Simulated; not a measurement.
**RhN2: one candidate structure**

Aim: relax RhN2 from this start, structure listed in a database for this formula (Pnnm, No. 58), and see where it ends.

Method: DFT PBE, scalar-relativistic, plane waves, PAW.

## 1. The structure to begin with

The structure is orthorhombic, space group Pnnm (No. 58). The conventional cell has a = 4.088 Å, b = 4.918 Å, c = 2.835 Å, α = 90.00°, β = 90.00°, γ = 90.00°. Rh (site symmetry 2/m) is surrounded by 6 N at 2.10 to 2.14 Å. Around N (site symmetry m) lie 1 N at 1.30 Å.

Structure file:

```
Rh N
1.0
     4.08754    0.00000    0.00000
     0.00000    4.91769    0.00000
     0.00000    0.00000    2.83453
Rh N
2 4
Direct
  0.50000 0.50000 0.50000
  0.00000 0.00000 0.00000
  0.37851 0.91494 0.50000
  0.62149 0.08506 0.50000
  0.12149 0.41494 0.00000
  0.87851 0.58506 0.00000
```

## 2. A first look at the start

input.yaml reads:

```yaml
crystal:
  lattice:
    - [4.087542, 0.0, 0.0]
    - [0.0, 4.917689, 0.0]
    - [0.0, 0.0, 2.834525]
  atoms:
    - { symbol: Rh, position: [0.5, 0.5, 0.5], spin: 1.0 }
    - { symbol: Rh, position: [0.0, 0.0, 0.0], spin: 1.0 }
    - { symbol: "N", position: [0.378514, 0.914936, 0.5] }
    - { symbol: "N", position: [0.621486, 0.085064, 0.5] }
    - { symbol: "N", position: [0.121486, 0.414936, 0.0] }
    - { symbol: "N", position: [0.878514, 0.585064, 0.0] }
basis:
  ecutwfc: 420
kpoints:
  mp_grid: { grid: [4, 4, 6] }
hamiltonian:
  xc: pbe
scf:
  occupations: { method: gaussian, width: 0.1 }
  lower_state_search: "off"
output:
  forces: true
  stress: true
  eigenvalues: true
  populations: true
magnetization:
  spin_polarized: true
```

Started as:

```
> dft run input.yaml --threads 1 --pin off --max-ram 2560MiB --backend cpu --events-out ev --progress --plain --runs-dir out
```

Standard output, cut to the lines that bear on the results:

```text
[...]
SCF converged after 15 iterations
Magnetization: -0.0000 μB (27.0000 up, 27.0000 down)
Absolute magnetization: 0.0000 μB (∫|ρ↑−ρ↓|, with the PAW one-centre terms)
Spin contamination: 0.0000 ħ² per cell (⟨S²⟩ above its minimum at these occupations)
Per-site moments (μB) at R_I (Å): [(-1.6190785068924918e-6, 0.8662831972184454), (-1.6190785067690825e-6, 0.8662831972184456), (2.0058636362499442e-7, 0.535666488423), (2.0058636366614222e-7, 0.535666488423), (2.0058636359759896e-7, 0.5356664884229999), (2.005863636463023e-7, 0.5356664884229999)]
Free energy (F): -14339.657494 eV
[...]
E sigma→0 (E₀):  -14339.648922 eV
Entropy (-TS):   -0.017145 eV (-2.857 meV/atom)
Fermi energy:    15.507165 eV
[...]
--- Forces (eV/Å), atoms counted from 1 ---
  atom   1  Rh     0.00000000     0.00000000    -0.00000000
  atom   2  Rh     0.00000000     0.00000000     0.00000000
  atom   3  N     -0.07914333    -0.05253469    -0.00000000
  atom   4  N      0.07914333     0.05253469     0.00000000
  atom   5  N      0.07914333    -0.05253469     0.00000000
  atom   6  N     -0.07914333     0.05253469    -0.00000000
[...]
--- Stress (GPa, compression-positive) ---
       -4.497996      -0.000000       0.000000
       -0.000000      -4.002354       0.000000
        0.000000       0.000000      -1.917930
  P = ⅓ Tr σ = -3.4728 GPa (-34.728 kbar)
--- Band table (eV; the first three rows and the last of 72) ---
[...]
--- Löwdin populations: 6 sites ---
  site symbol       q [e]    m [muB]
     0     Rh     16.2321    -0.0000
     1     Rh     16.2321    -0.0000
     2      N      5.3254     0.0000
     3      N      5.3254     0.0000
     4      N      5.3254     0.0000
     5      N      5.3254     0.0000
  spilling = 0.004337 (of n_electrons = 54.000000)
```

It took 15 s on 1 thread of Intel Xeon 6975P-C (Granite Rapids), shared host; peak memory 0.42 GiB.

Per atom:

```csv
atom,Löwdin electrons
Rh1,16.23
Rh2,16.23
N3,5.33
N4,5.33
N5,5.33
N6,5.33
```

The Löwdin counts miss 0.23 of the 54 electrons, which the atomic orbitals do not span, so they are no charges.

The probe gives pressure -3.5 GPa, largest force 0.09 eV/Å, gap on this mesh none (metal). By this gap the next run takes a mesh of 10×8×14.

## 3. The relaxation

input.yaml reads:

```yaml
crystal:
  lattice:
    - [4.087542, 0.0, 0.0]
    - [0.0, 4.917689, 0.0]
    - [0.0, 0.0, 2.834525]
  atoms:
    - { symbol: Rh, position: [0.5, 0.5, 0.5] }
    - { symbol: Rh, position: [0.0, 0.0, 0.0] }
    - { symbol: "N", position: [0.378514, 0.914936, 0.5] }
    - { symbol: "N", position: [0.621486, 0.085064, 0.5] }
    - { symbol: "N", position: [0.121486, 0.414936, 0.0] }
    - { symbol: "N", position: [0.878514, 0.585064, 0.0] }
basis:
  ecutwfc: 420
kpoints:
  mp_grid: { grid: [10, 8, 14] }
hamiltonian:
  xc: pbe
scf:
  occupations: { method: gaussian, width: 0.1 }
output:
  forces: true
  stress: true
  eigenvalues: true
relax:
  adjacent_minimum: "off"
  f_tol: 0.01
  max_steps: 80
  cell: { stress_tol: 0.05 }
```

Started as:

```
> dft run input.yaml --threads 1 --pin off --max-ram 2560MiB --backend cpu --events-out ev --progress --plain --runs-dir out
```

Standard output:

```text
Warning: RAYON_NUM_THREADS=1 ignored (pool sized by the plan → 1); use --threads N
Engine: dft, x86_64-unknown-linux-gnu
Pseudopotentials: kind: paw
Pseudopotential: Rh, paw, valence charge 17, recommended cutoff 420 eV (normal), Rh.paw
Pseudopotential: N, paw, valence charge 5, recommended cutoff 420 eV (normal), N.paw
Functional definition: PBE
  parameter kappa = 0.804
  parameter beta = 0.06672455060314922
  exchange = pbe_x(kappa = kappa, mu = beta*pi^2/3)
  correlation = pbe_c(beta = beta)
Crystal: 6 atoms, lattice volume = 56.978 Å³
Basis set: ecut = 420 eV, 1129 PW (Γ), exchange–correlation on 60×72×40 points (8 copies of the dense FFT grid, shifted against one another)
Bands: 33, of which v1, the nominal top of the filled ones, is band 27 counted from 1 (26 counted from 0)
Symmetry: 8 space group operations
Space group: Pnnm (ITA 58), of the structure as read, at distance tolerance 3.8e-5 Å
k-points: 240 of 1120
Non-local potential: Rh, projectors of the file, l = 0: 3, l = 1: 2, l = 2: 2, l = 3: 1
Non-local potential: N, projectors of the file, l = 0: 2, l = 1: 2, l = 2: 1
PAW form: soft (Blöchl's): semilocal exchange-correlation on the pseudo side does not see the compensation charge
PAW one-centre angular grid: Rh, 590 points (default); XC on 64 Gauss nodes
PAW one-centre angular grid: N, 110 points (default); XC on 64 Gauss nodes
Initial density: superposition of atomic densities (neutral atoms: chi_scale 0, normalization atom), corrected by the library's trained network
Initial wavefunctions: pseudopotential atomic-orbital guess
Functional: x = pbe(κ = 0.804, μ = 0.2195149727645171), c = pbe(β = 0.06672455060314922)
SCF iter   1: F=—  HF=-14339.640496 eV  |F-HF|=—  |Δ(HF+E_count)|=         —  Δρ=2.19e-2  dr2=6.49e-2  ethr=1.77e-3  ⟨swp⟩=5.9  Hψ=31024  notcnv=0  defer=17
preconditioner: auto → Kerker (q_TF=auto, 2.704 Å⁻¹)  [metal: Δε(μ)=0.011 eV  Ē_g=10.047 eV  σ=0.100 eV  W_gap=0.06  n_scr=20 (ndim 8)  ℏωp=30.3 eV  f_vac=0.000  D(μ)=2.96/eV (n_scr^D=32)]
SCF iter   2: F=—  HF=-14339.630332 eV  |F-HF|=—  |Δ(HF+E_count)|=   1.02e-2  Δρ=1.03e-2  dr2=1.61e-2  ethr=1.20e-4  ⟨swp⟩=1.0  Hψ=9840  notcnv=0  defer=17
SCF iter   3: F=—  HF=-14339.626426 eV  |F-HF|=—  |Δ(HF+E_count)|=   3.91e-3  Δρ=1.29e-3  dr2=3.93e-4  ethr=2.98e-5  ⟨swp⟩=2.2  Hψ=14237  notcnv=0  defer=17
SCF iter   4: F=—  HF=-14339.626443 eV  |F-HF|=—  |Δ(HF+E_count)|=   1.71e-5  Δρ=3.16e-4  dr2=3.82e-5  ethr=7.27e-7  ⟨swp⟩=2.5  Hψ=13610  notcnv=0  defer=17
SCF iter   5: F=—  HF=-14339.626547 eV  |F-HF|=—  |Δ(HF+E_count)|=   1.04e-4  Δρ=9.61e-5  dr2=4.25e-6  ethr=7.07e-8  ⟨swp⟩=1.0  Hψ=7861  notcnv=0  defer=17
SCF iter   6: F=—  HF=-14339.626547 eV  |F-HF|=—  |Δ(HF+E_count)|=   5.44e-7  Δρ=2.96e-5  dr2=2.28e-7  ethr=7.86e-9  ⟨swp⟩=2.7  Hψ=13662  notcnv=0  defer=17
SCF iter   7: F=-14339.626548 eV  HF=-14339.626548 eV  |F-HF|=3.19e-9  |Δ(HF+E_count)|=   2.37e-8  Δρ=5.66e-6  dr2=1.80e-8  ethr=1.85e-10  ⟨swp⟩=8.6  Hψ=29852  notcnv=0
SCF 1 converged in 7 iterations: F = -14339.626548 eV  dr2 = 1.80e-8
relax step   1: F+E_penalty+E_count = -14339.62654751 eV  Δ(F+E_penalty+E_count) = +0.000e0 eV  max|allowed force component| = 5.891e-2 eV/Å  Δτ_max = 0.0000 Å  P = -3.393 GPa  Ω = 56.978 Å³  (7 SCF iters, dr2 threshold 1.00e-7 eV, accepted)
Crystal: 6 atoms, lattice volume = 56.310 Å³
Basis set: ecut = 420 eV, 1121 PW (Γ), exchange–correlation on 60×72×40 points (8 copies of the dense FFT grid, shifted against one another)
Initial density: handed on by an earlier stage of this run
Initial wavefunctions: those handed on with the density
iter 1 solved again at ethr=1.89e-5 eV; its pass at ethr=3.10e-3 eV (dr2=1.02e-2 eV) is discarded
SCF iter   1: F=—  HF=-14339.640725 eV  |F-HF|=—  |Δ(HF+E_count)|=         —  Δρ=3.92e-3  dr2=9.67e-3  ethr=1.89e-5  ⟨swp⟩=1.0  Hψ=39130  notcnv=0
preconditioner: auto → Kerker (q_TF=auto, 2.709 Å⁻¹)  [metal: Δε(μ)=0.002 eV  Ē_g=10.157 eV  σ=0.100 eV  W_gap=0.01  n_scr=20 (ndim 8)  ℏωp=30.5 eV  f_vac=0.000  D(μ)=3.08/eV (n_scr^D=34)]
SCF iter   2: F=—  HF=-14339.639698 eV  |F-HF|=—  |Δ(HF+E_count)|=   1.03e-3  Δρ=1.88e-3  dr2=2.44e-3  ethr=1.79e-5  ⟨swp⟩=1.0  Hψ=7920  notcnv=0
SCF iter   3: F=—  HF=-14339.639357 eV  |F-HF|=—  |Δ(HF+E_count)|=   3.41e-4  Δρ=3.80e-4  dr2=5.72e-5  ethr=4.52e-6  ⟨swp⟩=1.2  Hψ=8070  notcnv=0
SCF iter   4: F=—  HF=-14339.639463 eV  |F-HF|=—  |Δ(HF+E_count)|=   1.06e-4  Δρ=5.70e-5  dr2=9.49e-7  ethr=1.06e-7  ⟨swp⟩=2.6  Hψ=11785  notcnv=0
iter 5 did not close the SCF: its close was put off for the readings that it lacked (scf_convergence_deferred on its scf_iter line)
SCF iter   5: F=-14339.639463 eV  HF=-14339.639463 eV  |F-HF|=1.61e-8  |Δ(HF+E_count)|=   3.04e-7  Δρ=1.21e-5  dr2=6.07e-8  ethr=1.76e-9  ⟨swp⟩=2.4  Hψ=13382  notcnv=0
SCF iter   6: F=-14339.639463 eV  HF=-14339.639463 eV  |F-HF|=1.88e-9  |Δ(HF+E_count)|=   3.00e-8  Δρ=3.20e-6  dr2=5.66e-9  ethr=1.12e-10  ⟨swp⟩=2.1  Hψ=24998  notcnv=0
SCF 2 converged in 6 iterations: F = -14339.639463 eV  dr2 = 5.66e-9
relax step   2: F+E_penalty+E_count = -14339.63946302 eV  Δ(F+E_penalty+E_count) = -1.292e-2 eV  max|allowed force component| = 1.466e-1 eV/Å  Δτ_max = 0.0028 Å  P = -0.375 GPa  Ω = 56.310 Å³  energy of the carried Pulay correction = +3.006e-3 eV  (6 SCF iters, dr2 threshold 6.00e-7 eV, accepted)
Crystal: 6 atoms, lattice volume = 56.138 Å³
Basis set: ecut = 420 eV, 1117 PW (Γ), exchange–correlation on 60×72×40 points (8 copies of the dense FFT grid, shifted against one another)
iter 1 solved again at ethr=1.75e-6 eV; its pass at ethr=3.10e-3 eV (dr2=9.46e-4 eV) is discarded
SCF iter   1: F=—  HF=-14339.641338 eV  |F-HF|=—  |Δ(HF+E_count)|=         —  Δρ=1.32e-3  dr2=9.35e-4  ethr=1.75e-6  ⟨swp⟩=2.0  Hψ=38128  notcnv=0
preconditioner: auto → Kerker (q_TF=auto, 2.711 Å⁻¹)  [metal: Δε(μ)=0.006 eV  Ē_g=10.177 eV  σ=0.100 eV  W_gap=0.04  n_scr=20 (ndim 8)  ℏωp=30.6 eV  f_vac=0.000  D(μ)=3.12/eV (n_scr^D=34)]
SCF iter   2: F=—  HF=-14339.641241 eV  |F-HF|=—  |Δ(HF+E_count)|=   9.74e-5  Δρ=6.06e-4  dr2=2.02e-4  ethr=1.73e-6  ⟨swp⟩=1.0  Hψ=7920  notcnv=0
SCF iter   3: F=—  HF=-14339.641325 eV  |F-HF|=—  |Δ(HF+E_count)|=   8.37e-5  Δρ=1.30e-4  dr2=7.56e-6  ethr=3.75e-7  ⟨swp⟩=1.0  Hψ=7920  notcnv=0
iter 4 did not close the SCF: its close was put off for the readings that it lacked (scf_convergence_deferred on its scf_iter line)
SCF iter   4: F=-14339.641323 eV  HF=-14339.641323 eV  |F-HF|=4.39e-8  |Δ(HF+E_count)|=   1.15e-6  Δρ=2.44e-5  dr2=1.85e-7  ethr=1.40e-8  ⟨swp⟩=2.4  Hψ=10608  notcnv=0
iter 5 did not close the SCF: its close was put off for the readings that it lacked (scf_convergence_deferred on its scf_iter line)
SCF iter   5: F=-14339.641323 eV  HF=-14339.641323 eV  |F-HF|=8.24e-9  |Δ(HF+E_count)|=   1.77e-8  Δρ=7.20e-6  dr2=2.63e-8  ethr=3.43e-10  ⟨swp⟩=2.5  Hψ=14045  notcnv=0
SCF iter   6: F=-14339.641323 eV  HF=-14339.641323 eV  |F-HF|=3.18e-10  |Δ(HF+E_count)|=   2.73e-9  Δρ=1.68e-6  dr2=8.12e-10  ethr=4.88e-11  ⟨swp⟩=1.5  Hψ=23195  notcnv=0
SCF 3 converged in 6 iterations: F = -14339.641323 eV  dr2 = 8.12e-10
relax step   3: F+E_penalty+E_count = -14339.64132337 eV  Δ(F+E_penalty+E_count) = -1.860e-3 eV  max|allowed force component| = 1.136e-1 eV/Å  Δτ_max = 0.0022 Å  P = +0.326 GPa  Ω = 56.138 Å³  energy of the carried Pulay correction = +3.788e-3 eV  (6 SCF iters, dr2 threshold 6.00e-7 eV, accepted)
[... 11 lines left out ...]
relax step   4: F+E_penalty+E_count = -14339.64087072 eV  Δ(F+E_penalty+E_count) = +4.527e-4 eV  max|allowed force component| = 1.413e-1 eV/Å  Δτ_max = 0.0061 Å  P = -0.587 GPa  Ω = 56.107 Å³  energy of the carried Pulay correction = +3.929e-3 eV  (6 SCF iters, dr2 threshold 6.00e-7 eV, rejected (line search))
[... 11 lines left out ...]
relax step   5: F+E_penalty+E_count = -14339.64213889 eV  Δ(F+E_penalty+E_count) = -8.155e-4 eV  max|allowed force component| = 1.909e-3 eV/Å  Δτ_max = 0.0027 Å  P = -0.017 GPa  Ω = 56.116 Å³  energy of the carried Pulay correction = +3.888e-3 eV  (7 SCF iters, accepted)
[... 12 lines left out ...]
relax step   6: F+E_penalty+E_count = -14339.64213210 eV  Δ(F+E_penalty+E_count) = +6.795e-6 eV  max|allowed force component| = 5.705e-3 eV/Å  Δτ_max = 0.0004 Å  P = +0.000 GPa  Ω = 56.117 Å³  energy of the carried Pulay correction = +3.884e-3 eV  (6 SCF iters, dr2 threshold 1.21e-8 eV, rejected (line search))
[... 11 lines left out ...]
relax step   7: F+E_penalty+E_count = -14339.64214804 eV  Δ(F+E_penalty+E_count) = -9.145e-6 eV  max|allowed force component| = 7.810e-4 eV/Å  Δτ_max = 0.0001 Å  P = -0.003 GPa  Ω = 56.114 Å³  energy of the carried Pulay correction = +3.894e-3 eV  (6 SCF iters, accepted)
[... 10 lines left out ...]
relax step   8: F+E_penalty+E_count = -14339.63863943 eV  Δ(F+E_penalty+E_count) = +3.509e-3 eV  max|allowed force component| = 1.012e-3 eV/Å  Δτ_max = 0.0000 Å  P = -0.083 GPa  Ω = 56.114 Å³  stress off target by 1.62e-1 GPa  SCF on the basis re-selected at this cell (its energy is not comparable with the rows above)  (6 SCF iters)
[... 14 lines left out ...]
relax step   9: F+E_penalty+E_count = -14339.63869408 eV  Δ(F+E_penalty+E_count) = -5.465e-5 eV  max|allowed force component| = 7.613e-5 eV/Å  Δτ_max = 0.0004 Å  P = -0.004 GPa  Ω = 56.102 Å³  energy of the carried Pulay correction = +3.707e-5 eV  (6 SCF iters, dr2 threshold 6.58e-8 eV, accepted)
iter 1 solved again at ethr=5.93e-8 eV; its pass at ethr=3.10e-3 eV (dr2=3.20e-5 eV) is discarded
SCF iter   1: F=—  HF=-14339.638571 eV  |F-HF|=—  |Δ(HF+E_count)|=         —  Δρ=5.60e-6  dr2=3.12e-9  ethr=5.93e-8  ⟨swp⟩=4.0  Hψ=51545  notcnv=0
eigensolver tolerance schedule: the retry pair's looser diagonalisation over-reported the residual by 10269.31 of it (diagonalisation noise at 0.24 of the residual, at the tolerance the schedule requests for it); recorded, not acted on — ethr = c·dr2/N_el stays at c = 1.0e-1
SCF iter   2: F=—  HF=-14339.638687 eV  |F-HF|=—  |Δ(HF+E_count)|=   1.15e-4  Δρ=2.64e-6  dr2=5.79e-10  ethr=5.78e-12  ⟨swp⟩=4.0  Hψ=20850  notcnv=0
SCF iter   3: F=—  HF=-14339.638687 eV  |F-HF|=—  |Δ(HF+E_count)|=   1.59e-9  Δρ=1.33e-6  dr2=1.55e-10  ethr=1.07e-12  ⟨swp⟩=2.5  Hψ=12022  notcnv=0
iter 4 did not close the SCF: its close was put off for the readings that it lacked (scf_convergence_deferred on its scf_iter line)
SCF iter   4: F=-14339.638687 eV  HF=-14339.638687 eV  |F-HF|=3.64e-12  |Δ(HF+E_count)|=  6.06e-10  Δρ=1.04e-7  dr2=3.31e-12  ethr=1.00e-12  ⟨swp⟩=2.5  Hψ=11981  notcnv=0
iter 5 did not close the SCF: its close was put off for the readings that it lacked (scf_convergence_deferred on its scf_iter line)
SCF iter   5: F=-14339.638687 eV  HF=-14339.638687 eV  |F-HF|=7.28e-12  |Δ(HF+E_count)|=  7.28e-12  Δρ=3.22e-8  dr2=4.33e-13  ethr=1.00e-12  ⟨swp⟩=1.0  Hψ=7920  notcnv=0
iter 6 did not close the SCF: its close was put off for the readings that it lacked (scf_convergence_deferred on its scf_iter line)
SCF iter   6: F=-14339.638687 eV  HF=-14339.638687 eV  |F-HF|=0.00e0  |Δ(HF+E_count)|=  3.64e-12  Δρ=1.17e-8  dr2=4.82e-14  ethr=1.00e-12  ⟨swp⟩=1.0  Hψ=7920  notcnv=0
iter 7 did not close the SCF: its close was put off for the readings that it lacked (scf_convergence_deferred on its scf_iter line)
SCF iter   7: F=-14339.638687 eV  HF=-14339.638687 eV  |F-HF|=1.82e-12  |Δ(HF+E_count)|=  1.82e-12  Δρ=4.81e-9  dr2=5.50e-15  ethr=1.00e-12  ⟨swp⟩=1.0  Hψ=7920  notcnv=0
SCF iter   8: F=-14339.638687 eV  HF=-14339.638687 eV  |F-HF|=1.82e-12  |Δ(HF+E_count)|=  1.82e-12  Δρ=1.64e-9  dr2=5.71e-16  ethr=1.00e-12  ⟨swp⟩=1.1  Hψ=16859  notcnv=0
SCF 10 converged in 8 iterations: F = -14339.638687 eV  dr2 = 5.71e-16
relax step  10: F+E_penalty+E_count = -14339.63868678 eV  Δ(F+E_penalty+E_count) = +7.302e-6 eV  max|allowed force component| = 4.784e-5 eV/Å  Δτ_max = 0.0000 Å  P = -0.004 GPa  Ω = 56.102 Å³  stress off target by 9.04e-3 GPa  SCF on the basis re-selected at this cell (its energy is not comparable with the rows above)  (8 SCF iters)
basis re-selected at this cell: Δ(F+E_penalty+E_count) = +7.302e-6 eV, ΔP = -0.000 GPa vs the last step (what re-selecting the basis moved, of the pressure what is left beyond the Pulay correction that the steps carried, after the strain that the cell walked since its last selection, with what the two solves' SCF thresholds leave and, on support functions, any second-order correction that the steps lacked; it is no measure of the basis error at this ecutwfc). This SCF's stress stands 9.04e-3 GPa from its target on what of the cell is left free (relax.cell.stress_tol is 5.00e-2 GPa) and its largest allowed force component is 4.78e-5 eV/Å (relax.f_tol is 1.00e-2 eV/Å): within both
SCF converged after 8 iterations
Free energy (F): -14339.638687 eV
Harris-Foulkes:  -14339.638687 eV  (|F-HF|=1.82e-12)
Internal energy: -14339.622882 eV  (E = F + TS)
E sigma→0 (E₀):  -14339.630784 eV
Entropy (-TS):   -0.015805 eV (-2.634 meV/atom)
Fermi energy:    15.879327 eV
--- Per-component energies (eV) ---
  E_band       = -281.328073
  E_kinetic    = 1665.583350
  E_local      = -4411.666781  (includes V_loc(G=0)·N_el)
  E_nonlocal   = 893.236094
  E_hartree    = 1523.541028
  E_xc         = -680.435428
  E_vxc        = -857.911050  (∫ρ·V_xc dr)
  E_paw        = -7682.142029  (= ΣΔE_a)
  E_vpaw       = -617.653948  (= ΣTr[D̂ρ^β])
  E_aug_tail   = 0.002205  (compensation charges beyond the density's cutoff)
  E_ewald      = -5647.741322
  E_smearing   = -0.015805  (= −TS)
  E_closure    = -0.000000  (closes the sum)
  Σ components = -14339.638687   (vs F -14339.638687, Δ=0.00e0)
--- Forces (eV/Å), atoms counted from 1 ---
  atom   1  Rh     0.00000000     0.00000000     0.00000000
  atom   2  Rh    -0.00000000    -0.00000000     0.00000000
  atom   3  N      0.00004784     0.00002409    -0.00000000
  atom   4  N     -0.00004784    -0.00002409     0.00000000
  atom   5  N     -0.00004784     0.00002409    -0.00000000
  atom   6  N      0.00004784    -0.00002409     0.00000000
  max |Σ_I F_I| component: 6.94e-18 eV/Å
--- Stress (GPa, compression-positive) ---
       -0.009044      -0.000000      -0.000000
       -0.000000      -0.001856       0.000000
       -0.000000       0.000000      -0.000545
  P = ⅓ Tr σ = -0.0038 GPa (-0.038 kbar)
--- Band table (eV; the first three rows and the last of 240) ---
  k-point 0: bands = ["-63.1704", "-63.1659", "-31.1394", "-31.1320", "-31.0576", "-31.0467", "-30.9481", "-30.9227", "-5.4720", "-4.8691", "4.2303", "4.5940", "7.2765", "7.5207", "9.1959", "10.1673", "10.2453", "10.4448", "11.0231", "11.7381", "12.0763", "12.1807", "12.9785", "13.3711", "14.0579", "14.0771", "14.3755", "14.5935", "18.4760", "20.4418", "20.4625", "21.5336", "23.1589"]
  k-point 1: bands = ["-63.1693", "-63.1650", "-31.1376", "-31.1305", "-31.0697", "-31.0592", "-30.9467", "-30.9220", "-5.4350", "-4.8452", "4.2223", "4.5559", "7.3373", "7.5521", "9.0489", "10.1139", "10.3088", "10.3178", "10.9912", "11.3826", "12.2395", "12.3085", "13.2885", "13.3960", "14.0567", "14.2009", "14.3609", "14.5224", "18.4634", "20.2890", "20.3320", "21.5023", "23.2308"]
  k-point 2: bands = ["-63.1663", "-63.1624", "-31.1326", "-31.1262", "-31.1037", "-31.0941", "-30.9427", "-30.9200", "-5.3292", "-4.7783", "4.1949", "4.4504", "7.5094", "7.6189", "8.7404", "9.7715", "9.9855", "10.4218", "10.8310", "11.2291", "12.3100", "12.8639", "13.4172", "13.8148", "14.0973", "14.3234", "14.3335", "14.5298", "18.4284", "19.8844", "19.9773", "21.3762", "23.4318"]
  k-point 239: bands = ["-63.1479", "-63.1479", "-31.2963", "-31.2963", "-31.1050", "-31.1050", "-30.9152", "-30.9152", "-4.5436", "-4.5436", "4.2844", "4.2844", "7.4192", "7.4192", "8.4544", "8.4544", "8.9313", "8.9313", "11.7427", "11.7427", "12.8449", "12.8449", "13.8536", "13.8536", "14.5384", "14.5384", "16.0532", "16.0532", "18.6237", "18.6237", "20.1610", "20.1610", "23.6908"]
--- Relaxed structure (8 steps of the walk, 6 accepted, 2 SCFs on fresh bases) ---
  F+E_penalty+E_count = -14339.63868678 eV   max|allowed force component| = 4.784e-5 eV/Å   (the final SCF, on the basis selected at the relaxed cell)
  cell:  # Å, volume = 56.1024 Å³
    - [4.047319056774685, 9.206206262272264e-34, -4.2966290758493484e-33]
    - [1.107591292461519e-33, 4.894558135736199, -2.707445381572602e-33]
    - [-2.1280199002236174e-33, -1.5605544840680407e-33, 2.832044979580714]
  atoms:
    - { symbol: Rh, position: [0.5, 0.5, 0.5000000000000001] }
    - { symbol: Rh, position: [-2.4147497359010825e-34, -5.5117463329091386e-21, 5.140142771359476e-35] }
    - { symbol: N, position: [0.37683517925817556, 0.9141949584374156, 0.5000000000000001] }
    - { symbol: N, position: [0.6231648207418243, 0.08580504156258428, 0.5000000000000001] }
    - { symbol: N, position: [0.1231648207418244, 0.4141949584374157, -3.822796321690855e-34] }
    - { symbol: N, position: [0.8768351792581757, 0.5858050415625843, 2.5471074597118017e-34] }
```

It took 2.9 min on 1 thread of Intel Xeon 6975P-C (Granite Rapids), shared host; peak memory 0.61 GiB.

The steps of the relaxation:

| step | E - E(step 1) (eV/cell) | largest force component (eV/Å) | pressure (GPa) | volume (Å³) |
| --- | --- | --- | --- | --- |
| 1 | 0.0000 | 0.0589 | -3.39 | 56.98 |
| 2 | -0.0129 | 0.1466 | -0.38 | 56.31 |
| 3 | -0.0148 | 0.1136 | 0.33 | 56.14 |
| 4 | -0.0143 | 0.1413 | -0.59 | 56.11 |
| 5 | -0.0156 | 0.0019 | -0.02 | 56.12 |
| 6 | -0.0156 | 0.0057 | 0.00 | 56.12 |
| 7 | -0.0156 | 0.0008 | 0.00 | 56.11 |
| 8 | -0.0121 | 0.0010 | -0.08 | 56.11 |
| 9 | -0.0121 | 0.0001 | 0.00 | 56.10 |
| 10 | -0.0121 | 0.0000 | 0.00 | 56.10 |

Step 1 is the start. Steps 8, 10 each repeat the geometry before them on a plane-wave basis chosen anew, so the energy can jump there without any move. Steps 4, 6 were tried and not accepted.

|  | before | after | change |
| --- | --- | --- | --- |
| a (Å) | 4.088 | 4.047 | -1.0 % |
| b (Å) | 4.918 | 4.895 | -0.5 % |
| c (Å) | 2.835 | 2.832 | -0.1 % |
| volume (Å³/atom) | 9.50 | 9.35 | -1.5 % |
| shortest distance (Å) | 1.299 | 1.304 | +0.4 % |
| space group (0.01 Å) | Pnnm | Pnnm | same |

The run keeps the 8 symmetry operations of the start, so it could not have lowered the symmetry.

(Part 1 of 2 ends here.)
